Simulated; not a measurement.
# CH₄BFGe: single points with varied inputs, part 2 of 2

Gaussian basis; the settings change from run to run.

## 6. SPW92/aug-pcseg-2

Set apart from the defaults: charge +1, multiplicity 2, restricted open-shell orbitals.

The input, in.yaml:

```yaml
crystal:
  periodic: [false, false, false]
  atoms:
    - {symbol: F, position_ang: [-1.002428, 1.127492, 1.872939]}
    - {symbol: B, position_ang: [-0.542959, 0.743824, 0.702821]}
    - {symbol: C, position_ang: [0.805298, 0.597318, 0.085682]}
    - {symbol: Ge, position_ang: [-0.676409, -0.849858, -0.484001]}
    - {symbol: H, position_ang: [0.965647, 0.911212, -0.943964]}
    - {symbol: H, position_ang: [1.729282, 0.539090, 0.658259]}
    - {symbol: H, position_ang: [-0.590641, -0.842769, -2.011276]}
    - {symbol: H, position_ang: [-0.595688, -2.283510, 0.063739]}
basis:
  gaussian: {orbitals: aug-pcseg-2}
total_charge: 1
magnetization: {spin_polarized: false, initial_magnetization: 1}
hamiltonian: {xc: {name: SPW92}}
```

On the command line:

```bash
$ dft run in.yaml --threads 2 --pin off --events-out ev --progress --plain --max-ram 4352MiB
```

Standard output:

```text
Functional definition: SPW92
  name "SPW92"
  cite "Dirac, Proc. Camb. Phil. Soc. 26, 376 (1930) doi:10.1017/S0305004100016108"
  cite "Slater, Phys. Rev. 81, 385 (1951) doi:10.1103/PhysRev.81.385"
  cite "Perdew & Wang, Phys. Rev. B 45, 13244 (1992) doi:10.1103/PhysRevB.45.13244"
  exchange = slater_x
  correlation = pw_c
1272 factors; their error is unknown
mean field evaluation 1: about -60853.7889 eV, gradient 1.1e2 eV
mean field evaluation 2: about -60464.9754 eV, gradient 3.3e2 eV
mean field evaluation 4: about -60868.3505 eV, gradient 9.1e1 eV
mean field evaluation 8: about -60886.4308 eV, gradient 1.1e0 eV
mean field evaluation 16: about -60886.3843 eV, gradient 3.3e-4 eV
mean field evaluation 32: about -60886.0280 eV, gradient 4.0e0 eV
mean field evaluation 64: about -60884.2734 eV, gradient 1.7e1 eV
mean field -60886.38431760 eV, -2237.5333533982 hartree, gradient 3.5e-5 eV, S^2 0.750000; 5 other end points of the search recorded, 0 dependent functions left out
reference -60886.38436988 eV, -2237.5333553195 hartree; 28, 27 occupied and 261, 262 virtual orbitals, 1272 factors
Total energy: -60886.38436988 eV, -2237.5333553195 hartree
```

Run time: 13 s. Hardware: 2 threads of Arm Neoverse V2, shared host; peak memory 0.71 GiB.

## 7. r2SCANh/cc-pVTZ

Set apart from the defaults: charge +1, multiplicity 2, restricted open-shell orbitals, D3(BJ) with three-body dispersion.

in.yaml, as its differences from that of step 6:

```diff
@@ -12,5 +12,5 @@
 basis:
-  gaussian: {orbitals: aug-pcseg-2}
+  gaussian: {orbitals: cc-pVTZ}
 total_charge: 1
 magnetization: {spin_polarized: false, initial_magnetization: 1}
-hamiltonian: {xc: {name: SPW92}}
+hamiltonian: {xc: {name: r2SCANh}, dispersion: d3bjatm}
```

Launched as before.

Standard output (excerpt; [...] marks lines left out):

```text
Functional definition: r2SCANh
  name "r2SCANh"
  cite "Bursch, Neugebauer, Ehlert & Grimme, J. Chem. Phys. 156, 134105 (2022) doi:10.1063/5.0086040"
  cite "Furness, Kaplan, Ning, Perdew & Sun, J. Phys. Chem. Lett. 11, 8208 (2020) doi:10.1021/acs.jpclett.0c02405"
  cite "Furness, Kaplan, Ning, Perdew & Sun, J. Phys. Chem. Lett. 11, 9248 (2020) doi:10.1021/acs.jpclett.0c03077"
  parent r2scan
[...]
1159 factors; their error is unknown
[...]
mean field -61004.20034114 eV, -2241.8630124048 hartree, gradient 3.9e-5 eV, S^2 0.750000; 4 other end points of the search recorded, 0 dependent functions left out
reference -61004.20035431 eV, -2241.8630128886 hartree; 28, 27 occupied and 161, 162 virtual orbitals, 1159 factors
Total energy: -61004.23910248 eV, -2241.8644368578 hartree
```

Wall time 26 s (2 threads of Arm Neoverse V2, shared host); peak memory 0.69 GiB.

## 8. MP2/cc-pVTZ

This run has unrestricted orbitals, atoms shaken by 0.03 Å, correlated electrons set to all, high accuracy, the search for lower states set to full.

The input, in.yaml:

```yaml
crystal:
  periodic: [false, false, false]
  atoms:
    - {symbol: F, position_ang: [-1.003975, 1.108735, 1.897292]}
    - {symbol: B, position_ang: [-0.533790, 0.745184, 0.661448]}
    - {symbol: C, position_ang: [0.768284, 0.575835, 0.096862]}
    - {symbol: Ge, position_ang: [-0.708846, -0.817078, -0.439496]}
    - {symbol: H, position_ang: [0.969769, 0.884997, -0.946433]}
    - {symbol: H, position_ang: [1.731598, 0.556301, 0.660474]}
    - {symbol: H, position_ang: [-0.544751, -0.910246, -1.993411]}
    - {symbol: H, position_ang: [-0.598824, -2.320302, 0.038894]}
basis:
  gaussian: {orbitals: cc-pVTZ}
magnetization: {spin_polarized: true, initial_magnetization: 0}
hamiltonian: {xc: {name: HF}}
correlation: {method: mp2, electrons: all}
accuracy: high
scf: {lower_state_search: full}
output: {forces: true}
```

The command is unchanged.

Standard output (excerpt; [...] marks lines left out):

```text
Functional definition: HF
  name "HF"
  cite "Fock, Z. Phys. 61, 126 (1930) doi:10.1007/BF01340294"
  parent pbe
[...]
3224 factors; integrals over basis functions are off by at most 4.4e-9 eV
[...]
mean field -60946.85214036 eV, -2239.7555048982 hartree, gradient 2.7e-8 eV, S^2 0.000000; 2 other end points of the search recorded, 0 dependent functions left out
reference -60946.85214036 eV, -2239.7555048982 hartree; 28, 28 occupied and 161, 161 virtual orbitals, 3224 factors
second order -22.59661484 eV of doubles, -0.00000000 eV of singles
[...]
Total energy: -60969.44875521 eV, -2240.5859151772 hartree
Atom 0 at    -1.003975     1.108735     1.897292 Å, force     0.651312    -0.448346    -1.750395 eV/Å
Atom 1 at    -0.533790     0.745184     0.661448 Å, force    -2.281076     1.242886     3.201764 eV/Å
Atom 2 at     0.768284     0.575835     0.096862 Å, force     3.142209     0.323899    -0.998864 eV/Å
Atom 3 at    -0.708846    -0.817078    -0.439496 Å, force     0.190241    -2.141151    -1.594374 eV/Å
Atom 4 at     0.969769     0.884997    -0.946433 Å, force    -0.331017    -0.397631     0.615035 eV/Å
Atom 5 at     1.731598     0.556301     0.660474 Å, force    -1.048005    -0.004820    -0.367452 eV/Å
Atom 6 at    -0.544751    -0.910246    -1.993411 Å, force    -0.162768     0.293853     0.948643 eV/Å
Atom 7 at    -0.598824    -2.320302     0.038894 Å, force    -0.160896     1.131309    -0.054357 eV/Å
Dipole moment:     0.150016    -0.106805    -0.279285 e Å
```

It took 92 s on 2 threads of Arm Neoverse V2, shared host; peak memory 1.3 GiB.

Largest force 4.123 eV/Å, dipole 1.61 D, ⟨S²⟩ 0.000.

## 9. SPW92/aug-cc-pVTZ

The input, in.yaml:

```yaml
crystal:
  periodic: [false, false, false]
  atoms:
    - {symbol: F, position_ang: [-1.002428, 1.127492, 1.872939]}
    - {symbol: B, position_ang: [-0.542959, 0.743824, 0.702821]}
    - {symbol: C, position_ang: [0.805298, 0.597318, 0.085682]}
    - {symbol: Ge, position_ang: [-0.676409, -0.849858, -0.484001]}
    - {symbol: H, position_ang: [0.965647, 0.911212, -0.943964]}
    - {symbol: H, position_ang: [1.729282, 0.539090, 0.658259]}
    - {symbol: H, position_ang: [-0.590641, -0.842769, -2.011276]}
    - {symbol: H, position_ang: [-0.595688, -2.283510, 0.063739]}
basis:
  gaussian: {orbitals: aug-cc-pVTZ}
hamiltonian: {xc: {name: SPW92}}
output: {forces: true}
```

Same command.

Standard output (excerpt; [...] marks lines left out):

```text
Functional definition: SPW92
  name "SPW92"
  cite "Dirac, Proc. Camb. Phil. Soc. 26, 376 (1930) doi:10.1017/S0305004100016108"
  cite "Slater, Phys. Rev. 81, 385 (1951) doi:10.1103/PhysRev.81.385"
  cite "Perdew & Wang, Phys. Rev. B 45, 13244 (1992) doi:10.1103/PhysRevB.45.13244"
[...]
1329 factors; their error is unknown
[...]
mean field -60895.01658996 eV, -2237.8505835565 hartree, gradient 4.3e-5 eV, S^2 0.000000; 0 other end points of the search recorded, 0 dependent functions left out
[...]
reference -60895.01665364 eV, -2237.8505858966 hartree; 28, 28 occupied and 261, 261 virtual orbitals, 1329 factors
Total energy: -60895.01665364 eV, -2237.8505858966 hartree
Atom 0 at    -1.002428     1.127492     1.872939 Å, force     0.033824    -0.055792    -0.099657 eV/Å
Atom 1 at    -0.542959     0.743824     0.702821 Å, force     0.175459    -0.107232    -0.096614 eV/Å
Atom 2 at     0.805298     0.597318     0.085682 Å, force    -0.546799    -0.067532     0.185825 eV/Å
Atom 3 at    -0.676409    -0.849858    -0.484001 Å, force    -0.057376     0.198122     0.146856 eV/Å
Atom 4 at     0.965647     0.911212    -0.943964 Å, force     0.048266     0.062556    -0.293034 eV/Å
Atom 5 at     1.729282     0.539090     0.658259 Å, force     0.260824    -0.024871     0.161938 eV/Å
Atom 6 at    -0.590641    -0.842769    -2.011276 Å, force     0.046443     0.016038    -0.017319 eV/Å
Atom 7 at    -0.595688    -2.283510     0.063739 Å, force     0.039361    -0.021288     0.012006 eV/Å
Dipole moment:     0.141349    -0.102658    -0.210840 e Å
```

Wall time 4.7 s (2 threads of Arm Neoverse V2, shared host); peak memory 0.4 GiB.

Largest force 0.581 eV/Å, dipole 1.32 D.

## 10. RPBE/6-31G

Set apart from the defaults: charge -1, multiplicity 2, D3(BJ) dispersion.

in.yaml, as its differences from that of step 9:

```diff
@@ -12,4 +12,5 @@
 basis:
-  gaussian: {orbitals: aug-cc-pVTZ}
-hamiltonian: {xc: {name: SPW92}}
-output: {forces: true}
+  gaussian: {orbitals: 6-31G}
+total_charge: -1
+magnetization: {spin_polarized: true, initial_magnetization: 1}
+hamiltonian: {xc: {name: RPBE}, dispersion: d3bj}
```

Same command.

Standard output:

```text
Functional definition: RPBE
  name "RPBE"
  cite "Hammer, Hansen & Nørskov, Phys. Rev. B 59, 7413 (1999) doi:10.1103/PhysRevB.59.7413"
  cite "Perdew, Burke & Ernzerhof, Phys. Rev. Lett. 77, 3865 (1996) doi:10.1103/PhysRevLett.77.3865"
  parameter kappa = 0.804
  parameter beta = 0.06672455060314922
  exchange = rpbe_x(kappa = kappa, mu = beta*pi^2/3)
  correlation = pbe_c(beta = beta)
706 factors; integrals over basis functions are off by at most 4.3e-4 eV
mean field evaluation 1: about -60992.1863 eV, gradient 3.8e1 eV
mean field evaluation 2: about -60973.2560 eV, gradient 7.1e1 eV
mean field evaluation 4: about -60998.1770 eV, gradient 9.5e0 eV
mean field evaluation 8: about -60998.8821 eV, gradient 1.7e-1 eV
mean field evaluation 16: about -60998.8682 eV, gradient 1.2e-4 eV
mean field -60998.86819255 eV, -2241.6670595582 hartree, gradient 1.7e-5 eV, S^2 0.757537; 1 other end points of the search recorded, 0 dependent functions left out
reference -60998.86823225 eV, -2241.6670610174 hartree; 29, 28 occupied and 35, 36 virtual orbitals, 706 factors
Total energy: -60999.79379178 eV, -2241.7010747026 hartree
```

Wall time 1.9 s (2 threads of Arm Neoverse V2, shared host).

⟨S²⟩ 0.758.

## 11. The runs in one table

```
               level  charge  multiplicity  geometry  functions  energy (eV)   time
   r2SCAN50/def2-SVP       0             1   relaxed         94   -60998.415  3.6 s
B2GP-PLYP/def2-TZVPD       1             2   relaxed        204   -60988.367   37 s
    SVWN5/def2-TZVPP       0             1    shaken        197   -60889.733  2.3 s
  HSE06/ANO-RCC-VTZP       1             2    shaken        189   -61590.436   33 s
   SPW92/aug-pcseg-2       1             2   relaxed        289   -60886.384   13 s
     r2SCANh/cc-pVTZ       1             2   relaxed        189   -61004.239   26 s
         MP2/cc-pVTZ       0             1    shaken        189   -60969.449   92 s
   SPW92/aug-cc-pVTZ       0             1   relaxed        289   -60895.017  4.7 s
          RPBE/6-31G      -1             2   relaxed         64   -60999.794  1.9 s
```

## 12. Outcome

What follows sums up all 2 parts.

```
                                         quantity              value
                                             runs                  9
                                         quickest  RPBE/6-31G, 1.9 s
                                          slowest  MP2/cc-pVTZ, 92 s
spread of total energies, same state and geometry           103.4 eV
```

What this shows: MP2/cc-pVTZ took 49 times as long as RPBE/6-31G. The jobs differ in tasks and options as well as level. Total energies at one charge and spin differ by 103 eV between levels, so only differences within one level mean anything. At the PBE0-D4/def2-TZVP geometry and in the same state, runs without warnings or point charges leave forces up to 0.58 eV/Å (SPW92/aug-cc-pVTZ), against 20.8 eV/Å where the atoms were moved.
